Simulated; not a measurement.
# CrTe2: magnetic states, part 2 of 2

Aim, for CrTe2: make a base run at the listed cell, then find which magnetic order is lowest.

DFT PBEsol, scalar-relativistic, plane waves, PAW.

**8. Magnetic start: antiferromagnetic, doubled cell, propagation vector (0, 1/2, 0)**

Input file input.yaml:

```yaml
crystal:
  lattice:
    - [3.8632595901, 0.0, 0.0]
    - [-3.8632595902, 6.6913618929, 0.0]
    - [0.0, 0.0, 6.1995532122]
  atoms:
    - { symbol: Cr, position: [0.0, 0.0, 0.5], spin: 3.0 }
    - { symbol: Te, position: [0.3333333333, 0.3333333333, 0.25212453] }
    - { symbol: Te, position: [0.6666666667, 0.1666666667, 0.74787547] }
    - { symbol: Cr, position: [0.0, 0.5, 0.5], spin: -3.0 }
    - { symbol: Te, position: [0.3333333333, 0.8333333333, 0.25212453] }
    - { symbol: Te, position: [0.6666666667, 0.6666666667, 0.74787547] }
basis:
  ecutwfc: 420
kpoints:
  mp_grid: { grid: [12, 6, 8] }
hamiltonian:
  xc: pbesol
scf:
  occupations: { method: gaussian, width: 0.1 }
  lower_state_search: "off"
output:
  forces: true
  stress: true
  eigenvalues: true
  populations: true
magnetization:
  spin_polarized: true
```

On the command line:

```sh
$ dft run input.yaml --threads 1 --pin off --max-ram 2560MiB --backend cpu --events-out ev --progress --plain --runs-dir out
```

The log of the run:

```text
Warning: RAYON_NUM_THREADS=1 ignored (pool sized by the plan → 1); use --threads N
Engine: dft, x86_64-unknown-linux-gnu
Pseudopotentials: kind: paw
Pseudopotential: Cr, paw, valence charge 14, recommended cutoff 420 eV (normal), Cr.paw
Pseudopotential: Te, paw, valence charge 16, recommended cutoff 420 eV (normal), Te.paw
Functional definition: PBEsol
  exchange = pbesol_x
  correlation = pbesol_c
Crystal: 6 atoms, lattice volume = 160.261 Å³
Basis set: ecut = 420 eV, 3123 PW (Γ), exchange–correlation on 54×108×90 points (8 copies of the dense FFT grid, shifted against one another)
Bands: 59, of which v1, the nominal top of the filled ones, is band 46 counted from 1 (45 counted from 0)
Symmetry: 4 space group operations
Space group: P2/m (ITA 10), of the structure as read, at distance tolerance 5.4e-5 Å
Magnetic group: BNS 10.49 (UNI 56), of the structure as read, at distance tolerance 5.4e-5 Å
k-points: 176 of 576
Non-local potential: Cr, projectors of the file, l = 0: 3, l = 1: 2, l = 2: 3, l = 3: 1
Non-local potential: Te, projectors of the file, l = 0: 2, l = 1: 2, l = 2: 2, l = 3: 2
PAW form: soft (Blöchl's): semilocal exchange-correlation on the pseudo side does not see the compensation charge
PAW frozen core: Cr, regenerated for the run's functional, and the local potential with it (the file was generated under x = pbe(κ = 0.804, μ = 0.2195149727645171), c = pbe(β = 0.06672455060314922))
PAW frozen core: Te, regenerated for the run's functional, and the local potential with it (the file was generated under x = pbe(κ = 0.804, μ = 0.2195149727645171), c = pbe(β = 0.06672455060314922))
PAW one-centre angular grid: Cr, 590 points (default); XC on 64 Gauss nodes
PAW one-centre angular grid: Te, 590 points (default); XC on 64 Gauss nodes
Initial density: superposition of atomic densities (chi_scale 0.1, normalization cell)
Starting moments: Σ|m| = 6 μB on 2 of 6 sites
Starting magnetic order: antiferromagnet; a translation exchanges its spin sublattices: spin-degenerate at every k-point
Initial wavefunctions: pseudopotential atomic-orbital guess
Functional: x = pbesol(κ = 0.804, μ = 0.12345679012345678), c = pbesol(β = 0.046)
SCF iter   1: F=—  HF=-34308.377213 eV  |F-HF|=—  |Δ(HF+E_count)|=         —  Δρ=7.05e-2 (↑7.05e-2 ↓7.05e-2)  dr2=3.51e1  dr2_m=1.10e0  M=0.000 μB ∫|m|=4.606 μB  β_m=0.30  ethr=3.10e-3  ⟨swp⟩=6.9  Hψ=40430  notcnv=0  defer=73
preconditioner: auto → Kerker (q_TF=auto, 2.487 Å⁻¹)  [metal: Δε(μ)=0.001 eV  Ē_g=8.018 eV  σ=0.100 eV  W_gap=0.00  n_scr=42 (ndim 8)  ℏωp=17.6 eV  f_vac=0.011  D(μ)=8.55/eV (n_scr^D=74)]
spin=Collinear: Kerker preconditioning applied to the charge; magnetization (m = ρ↑ − ρ↓) channel mixes plain (no charge-response kernel on spin).
SCF iter   2: F=—  HF=-34305.414277 eV  |F-HF|=—  |Δ(HF+E_count)|=    2.96e0  Δρ=2.85e-2 (↑2.85e-2 ↓2.85e-2)  dr2=5.26e0  dr2_m=3.54e-1  M=0.000 μB ∫|m|=6.353 μB  β_m=0.30  ethr=3.10e-3  ⟨swp⟩=3.2  Hψ=22937  notcnv=0  defer=875
SCF iter   3: F=—  HF=-34305.048698 eV  |F-HF|=—  |Δ(HF+E_count)|=   3.66e-1  Δρ=1.07e-2 (↑1.07e-2 ↓1.07e-2)  dr2=5.91e-1  dr2_m=6.83e-2  M=0.000 μB ∫|m|=6.118 μB  β_m=0.30  ethr=3.10e-3  ⟨swp⟩=2.8  Hψ=14312  notcnv=0  defer=884
Mixer restart at iter 3: flushing history
spin-set hold released at iteration 3 (the charge has settled, or the pull on large starting moments outlasts its swing): the magnetisation degrees of freedom join the quasi-Newton model from the next iteration; the mixer history was flushed
SCF iter   4: F=—  HF=-34305.040353 eV  |F-HF|=—  |Δ(HF+E_count)|=   8.34e-3  Δρ=8.39e-3 (↑8.39e-3 ↓8.39e-3)  dr2=4.36e-1  dr2_m=4.82e-2  M=0.000 μB ∫|m|=6.176 μB  β_m=0.65  ethr=6.43e-4  ⟨swp⟩=2.0  Hψ=10837  notcnv=0  defer=884
SCF iter   5: F=—  HF=-34305.055729 eV  |F-HF|=—  |Δ(HF+E_count)|=   1.54e-2  Δρ=6.75e-3 (↑6.75e-3 ↓6.75e-3)  dr2=3.00e-1  dr2_m=7.20e-3  M=0.000 μB ∫|m|=6.123 μB  β_m=0.58  ethr=4.73e-4  ⟨swp⟩=2.2  Hψ=13326  notcnv=0  defer=884
SCF iter   6: F=—  HF=-34305.020924 eV  |F-HF|=—  |Δ(HF+E_count)|=   3.48e-2  Δρ=3.01e-3 (↑3.01e-3 ↓3.01e-3)  dr2=1.12e-1  dr2_m=2.43e-3  M=0.000 μB ∫|m|=6.265 μB  β_m=0.55  ethr=3.26e-4  ⟨swp⟩=2.0  Hψ=13656  notcnv=0  defer=880
SCF iter   7: F=—  HF=-34305.011755 eV  |F-HF|=—  |Δ(HF+E_count)|=   9.17e-3  Δρ=6.76e-4 (↑6.76e-4 ↓6.76e-4)  dr2=1.28e-2  dr2_m=9.62e-5  M=0.000 μB ∫|m|=6.239 μB  β_m=0.78  ethr=1.22e-4  ⟨swp⟩=1.0  Hψ=11151  notcnv=0  defer=877
SCF iter   8: F=—  HF=-34305.010381 eV  |F-HF|=—  |Δ(HF+E_count)|=   1.37e-3  Δρ=2.54e-4 (↑2.54e-4 ↓2.54e-4)  dr2=5.39e-4  dr2_m=1.44e-5  M=0.000 μB ∫|m|=6.235 μB  β_m=0.89  ethr=1.39e-5  ⟨swp⟩=2.0  Hψ=11949  notcnv=0  defer=877
SCF iter   9: F=—  HF=-34305.010423 eV  |F-HF|=—  |Δ(HF+E_count)|=   4.19e-5  Δρ=1.14e-4 (↑1.14e-4 ↓1.14e-4)  dr2=1.43e-4  dr2_m=1.86e-6  M=0.000 μB ∫|m|=6.240 μB  β_m=0.94  ethr=5.85e-7  ⟨swp⟩=2.0  Hψ=12675  notcnv=0  defer=877
SCF iter  10: F=—  HF=-34305.010427 eV  |F-HF|=—  |Δ(HF+E_count)|=   4.23e-6  Δρ=4.99e-5 (↑4.99e-5 ↓4.99e-5)  dr2=2.28e-5  dr2_m=2.99e-7  M=0.000 μB ∫|m|=6.239 μB  β_m=0.96  ethr=1.56e-7  ⟨swp⟩=1.0  Hψ=9515  notcnv=0  defer=877
SCF iter  11: F=—  HF=-34305.010435 eV  |F-HF|=—  |Δ(HF+E_count)|=   8.36e-6  Δρ=2.86e-5 (↑2.86e-5 ↓2.86e-5)  dr2=5.94e-6  dr2_m=2.28e-7  M=0.000 μB ∫|m|=6.238 μB  β_m=0.98  ethr=2.48e-8  ⟨swp⟩=2.0  Hψ=12152  notcnv=0  defer=877
SCF iter  12: F=—  HF=-34305.010435 eV  |F-HF|=—  |Δ(HF+E_count)|=   2.50e-8  Δρ=6.20e-6 (↑6.20e-6 ↓6.20e-6)  dr2=3.36e-7  dr2_m=6.20e-9  M=0.000 μB ∫|m|=6.238 μB  β_m=0.96  ethr=6.46e-9  ⟨swp⟩=1.0  Hψ=9534  notcnv=0  defer=877
SCF iter  13: F=-34305.010435 eV  HF=-34305.010435 eV  |F-HF|=2.80e-8  |Δ(HF+E_count)|=   5.64e-8  Δρ=2.46e-6 (↑2.46e-6 ↓2.46e-6)  dr2=4.20e-8  dr2_m=1.52e-9  M=0.000 μB ∫|m|=6.238 μB  ethr=1.09e-10  ⟨swp⟩=12.1  Hψ=44137  notcnv=0
SCF 1 converged in 13 iterations: F = -34305.010435 eV  dr2 = 4.20e-8
SCF converged after 13 iterations
Magnetization: 0.0000 μB (46.0000 up, 46.0000 down)
Absolute magnetization: 6.2494 μB (∫|ρ↑−ρ↓|, with the PAW one-centre terms)
Spin contamination: 2.8511 ħ² per cell (⟨S²⟩ above its minimum at these occupations)
Per-site moments (μB) at R_I (Å): [(2.6365373887944425, 1.1172906905887703), (0.027355723222723144, 1.1172906905887703), (-0.027355723222723772, 1.1172906905887703), (-2.6365373887944425, 1.1172906905887703), (-0.027355723222723102, 1.1172906905887703), (0.02735572322272384, 1.1172906905887703)]
Free energy (F): -34305.010435 eV
Harris-Foulkes:  -34305.010435 eV  (|F-HF|=2.80e-8)
Internal energy: -34304.991521 eV  (E = F + TS)
E sigma→0 (E₀):  -34305.000978 eV
Entropy (-TS):   -0.018915 eV (-3.152 meV/atom)
Fermi energy:    9.629766 eV
--- Per-component energies (eV) ---
  E_band       = -1509.130297
  E_kinetic    = 1405.121633
  E_local      = -9024.292121  (includes V_loc(G=0)·N_el)
  E_nonlocal   = -1062.917804
  E_hartree    = 4973.954457
  E_xc         = -767.070305
  E_vxc        = -766.996168  (∫ρ·V_xc dr)
  E_paw        = -20679.784348  (= ΣΔE_a)
  E_vpaw       = -2007.943531  (= ΣTr[D̂ρ^β])
  E_aug_tail   = -0.000102  (compensation charges beyond the density's cutoff)
  E_ewald      = -9151.822190
  E_core_change = 1.819260  (= ΣΔE_core)
  E_smearing   = -0.018915  (= −TS)
  E_closure    = 0.000000  (closes the sum)
  Σ components = -34305.010435   (vs F -34305.010435, Δ=0.00e0)
--- Forces (eV/Å), atoms counted from 1 ---
  atom   1  Cr     0.00000000     0.00000000     0.00000000
  atom   2  Te    -0.00000000     0.08056964     0.09018035
  atom   3  Te     0.00000000    -0.08056964    -0.09018035
  atom   4  Cr    -0.00000000     0.00000000     0.00000000
  atom   5  Te    -0.00000000     0.08056964     0.09018035
  atom   6  Te     0.00000000    -0.08056964    -0.09018035
  max |Σ_I F_I| component: 1.39e-17 eV/Å
--- Stress (GPa, compression-positive) ---
       -3.862439       0.000000       0.000000
        0.000000      -5.036580      -0.479863
        0.000000      -0.479863      -2.688680
  P = ⅓ Tr σ = -3.8626 GPa (-38.626 kbar)
--- Band table (eV; the first three rows and the last of 352) ---
  k-point 0 ↑: bands = ["-62.5620", "-59.8552", "-34.1008", "-34.0243", "-34.0044", "-31.4307", "-31.3506", "-31.3465", "-26.7825", "-26.7814", "-26.7804", "-26.7775", "-26.7770", "-26.7767", "-26.7716", "-26.7698", "-26.7686", "-26.7654", "-26.7649", "-26.7646", "-26.7646", "-26.7606", "-26.7588", "-26.7582", "-26.7566", "-26.7554", "-26.7502", "-26.7479", "-2.7144", "-1.0540", "-0.9115", "-0.7009", "4.6532", "4.8510", "6.2181", "7.1328", "7.1354", "7.3371", "7.7839", "7.8137", "8.2233", "8.6398", "8.8683", "8.9641", "10.5551", "10.5599", "10.7510", "10.8506", "10.8781", "10.9850", "11.7504", "12.4788", "12.6385", "12.9133", "14.4227", "14.7641", "15.2347", "15.5937", "15.8412"]
  k-point 1 ↑: bands = ["-62.5620", "-59.8552", "-34.1008", "-34.0243", "-34.0044", "-31.4307", "-31.3506", "-31.3465", "-26.7824", "-26.7814", "-26.7803", "-26.7775", "-26.7771", "-26.7768", "-26.7715", "-26.7701", "-26.7684", "-26.7656", "-26.7648", "-26.7645", "-26.7645", "-26.7608", "-26.7590", "-26.7579", "-26.7567", "-26.7555", "-26.7502", "-26.7478", "-2.6733", "-1.0412", "-1.0007", "-0.7107", "4.7706", "4.8719", "6.0329", "7.0590", "7.3322", "7.4122", "7.7826", "7.8805", "8.2960", "8.6552", "8.8606", "8.9612", "10.4318", "10.5079", "10.5101", "10.8018", "10.8542", "11.0906", "11.8341", "12.4693", "12.7018", "12.8659", "14.4580", "14.5822", "14.9125", "15.8864", "16.3145"]
  k-point 2 ↑: bands = ["-62.5620", "-59.8552", "-34.1008", "-34.0243", "-34.0044", "-31.4307", "-31.3506", "-31.3465", "-26.7820", "-26.7812", "-26.7800", "-26.7776", "-26.7775", "-26.7770", "-26.7711", "-26.7706", "-26.7680", "-26.7662", "-26.7645", "-26.7643", "-26.7642", "-26.7612", "-26.7592", "-26.7574", "-26.7572", "-26.7556", "-26.7502", "-26.7477", "-2.5560", "-1.2371", "-0.9936", "-0.7405", "4.7039", "5.3539", "5.6822", "7.1494", "7.3178", "7.6601", "7.7391", "8.1323", "8.4492", "8.7070", "8.7795", "8.9515", "9.7242", "10.4049", "10.4060", "10.7982", "10.8469", "11.2004", "12.0331", "12.3501", "12.8724", "12.8735", "14.0510", "14.6127", "14.8227", "16.3744", "16.5506"]
  k-point 175 ↓: bands = ["-62.5619", "-59.8550", "-34.1006", "-34.0289", "-34.0043", "-31.4308", "-31.3514", "-31.3507", "-26.7826", "-26.7778", "-26.7776", "-26.7764", "-26.7740", "-26.7739", "-26.7712", "-26.7700", "-26.7685", "-26.7667", "-26.7666", "-26.7662", "-26.7618", "-26.7616", "-26.7609", "-26.7606", "-26.7553", "-26.7550", "-26.7464", "-26.7439", "-0.9645", "-0.9302", "-0.8115", "-0.8020", "5.2970", "5.4147", "5.5448", "5.5450", "6.6559", "6.8701", "7.0637", "7.2839", "7.6636", "8.1281", "8.4405", "8.6048", "8.8491", "8.9028", "9.1555", "11.1875", "11.3120", "11.4045", "11.5395", "11.7438", "12.3795", "12.8100", "15.5183", "15.5555", "15.6671", "15.9824", "16.8439"]
--- Löwdin populations: 6 sites ---
  site symbol       q [e]    m [muB]
     0     Cr     13.6361     2.9045
     1     Te     16.0894     0.0590
     2     Te     16.0894    -0.0590
     3     Cr     13.6361    -2.9045
     4     Te     16.0894    -0.0590
     5     Te     16.0894     0.0590
  spilling = 0.004024 (of n_electrons = 92.000000)
```

It took 1.9 min on 1 thread of AMD EPYC 7B13 (Zen 3), shared host; peak memory 1.8 GiB.

This run gives -5717.5002 eV/atom at zero smearing, pressure -3.86 GPa, largest force 0.121 eV/Å and no gap on the mesh. Site moments in spheres: Cr +2.64, Cr -2.64 μB; cell moment 0.00 μB.

**9. Magnetic start: small parallel starting moments**

Input file input.yaml:

```yaml
crystal:
  lattice:
    - [3.8632595901, 0.0, 0.0]
    - [-1.9316297951, 3.3456809465, 0.0]
    - [0.0, 0.0, 6.1995532122]
  atoms:
    - { symbol: Cr, position: [0.0, 0.0, 0.5], spin: 0.5 }
    - { symbol: Te, position: [0.3333333333, 0.6666666667, 0.25212453] }
    - { symbol: Te, position: [0.6666666667, 0.3333333333, 0.74787547] }
basis:
  ecutwfc: 420
kpoints:
  mp_grid: { grid: [12, 12, 8] }
hamiltonian:
  xc: pbesol
scf:
  occupations: { method: gaussian, width: 0.1 }
  lower_state_search: "off"
output:
  forces: true
  stress: true
  eigenvalues: true
  populations: true
magnetization:
  spin_polarized: true
```

On the command line:

```sh
$ dft run input.yaml --threads 1 --pin off --max-ram 2560MiB --backend cpu --events-out ev --progress --plain --runs-dir out
```

The log of the run, cut to the lines that bear on the results:

```text
[...]
SCF converged after 18 iterations
an eigenvalue changed by more than its tolerance at an iteration that met the thresholds in force, so the SCF went on 2 times, its first undamped step at iteration 16: the last check found none over its tolerance
Magnetization: 2.4757 μB (24.2379 up, 21.7621 down)
Absolute magnetization: 3.4437 μB (∫|ρ↑−ρ↓|, with the PAW one-centre terms)
Spin contamination: 0.2634 ħ² per cell (⟨S²⟩ above its minimum at these occupations)
Per-site moments (μB) at R_I (Å): [(2.716079152241307, 1.1172906906691162), (-0.14716589132935134, 1.1172906906691162), (-0.1471658913293515, 1.1172906906691162)]
Free energy (F): -17152.584187 eV
[...]
E sigma→0 (E₀):  -17152.579726 eV
Entropy (-TS):   -0.008922 eV (-2.974 meV/atom)
Fermi energy:    9.578634 eV
[...]
--- Forces (eV/Å), atoms counted from 1 ---
  atom   1  Cr     0.00000000     0.00000000     0.00000000
  atom   2  Te    -0.00000000    -0.00000000     0.21381987
  atom   3  Te     0.00000000     0.00000000    -0.21381987
[...]
--- Stress (GPa, compression-positive) ---
       -4.083240       0.000000       0.000000
        0.000000      -4.083240       0.000000
        0.000000       0.000000      -3.449769
  P = ⅓ Tr σ = -3.8721 GPa (-38.721 kbar)
--- Band table (eV; the first three rows and the last of 262) ---
[...]
--- Löwdin populations: 3 sites ---
  site symbol       q [e]    m [muB]
     0     Cr     13.6406     3.0102
     1     Te     16.0885    -0.2777
     2     Te     16.0885    -0.2777
  spilling = 0.003965 (of n_electrons = 46.000000)
```

Run time: 48 s. Hardware: 1 thread of AMD EPYC 7B13 (Zen 3), shared host; peak memory 0.7 GiB.

Result: -5717.5266 eV/atom at zero smearing, pressure -3.87 GPa, largest force 0.214 eV/Å and no gap on the mesh. Site moments in spheres: Cr +2.72, Te -0.15 (×2) μB; cell moment 2.48 μB.

**10. The magnetic starts in order of energy**

All runs keep the base geometry. A propagation vector, in units of the reciprocal vectors, doubles the cell. Energies are extrapolated to zero smearing. Site moments are spin moments in atom-centred spheres that scale with the neighbour distance.

```csv
start,ends,energy above the lowest (meV/atom),site moments (μB),gap on the mesh (eV),pressure (GPa),CPU time
ferromagnetic,ferromagnetic,0.00,"Cr +2.72, Te -0.15 (×2)",metal,-3.9,39 s
large parallel starting moments,ferromagnetic,0.00,"Cr +2.72, Te -0.15 (×2)",metal,-3.9,33 s
small parallel starting moments,ferromagnetic,0.00,"Cr +2.72, Te -0.15 (×2)",metal,-3.9,48 s
"antiferromagnetic, doubled cell, propagation vector (0, 0, 1/2)",antiferromagnetic,3.93,"Cr +2.75, Te -0.13 (×2), Cr -2.75, Te +0.13 (×2)",metal,-3.7,44 s
"antiferromagnetic, doubled cell, propagation vector (0, 1/2, 0)",antiferromagnetic,26.4,"Cr +2.64, Cr -2.64",metal,-3.9,1.9 min
no spin,non-magnetic (imposed),293,none,metal,-8.2,11 s
```

**11. Summary of results**

This closing draws on all 2 parts.

```
    quantity                                                           value
    base run  pressure -3.9 GPa, largest force 0.21 eV/Å, no gap on the mesh
lowest state        ferromagnetic; moments Cr +2.72, Te -0.15 (×2) μB; metal
```

In words: Lowest: the ferromagnetic state (site moments Cr +2.72, Te -0.15 (×2) μB); the best antiferromagnetic state lies 3.93 meV/atom higher. Only these starts were tried, so a lower state is not ruled out. Spin-orbit coupling is left out for Te. Some metallic runs here have no spin polarisation while others do; where cell and settings agree, the difference is what magnetism gains.
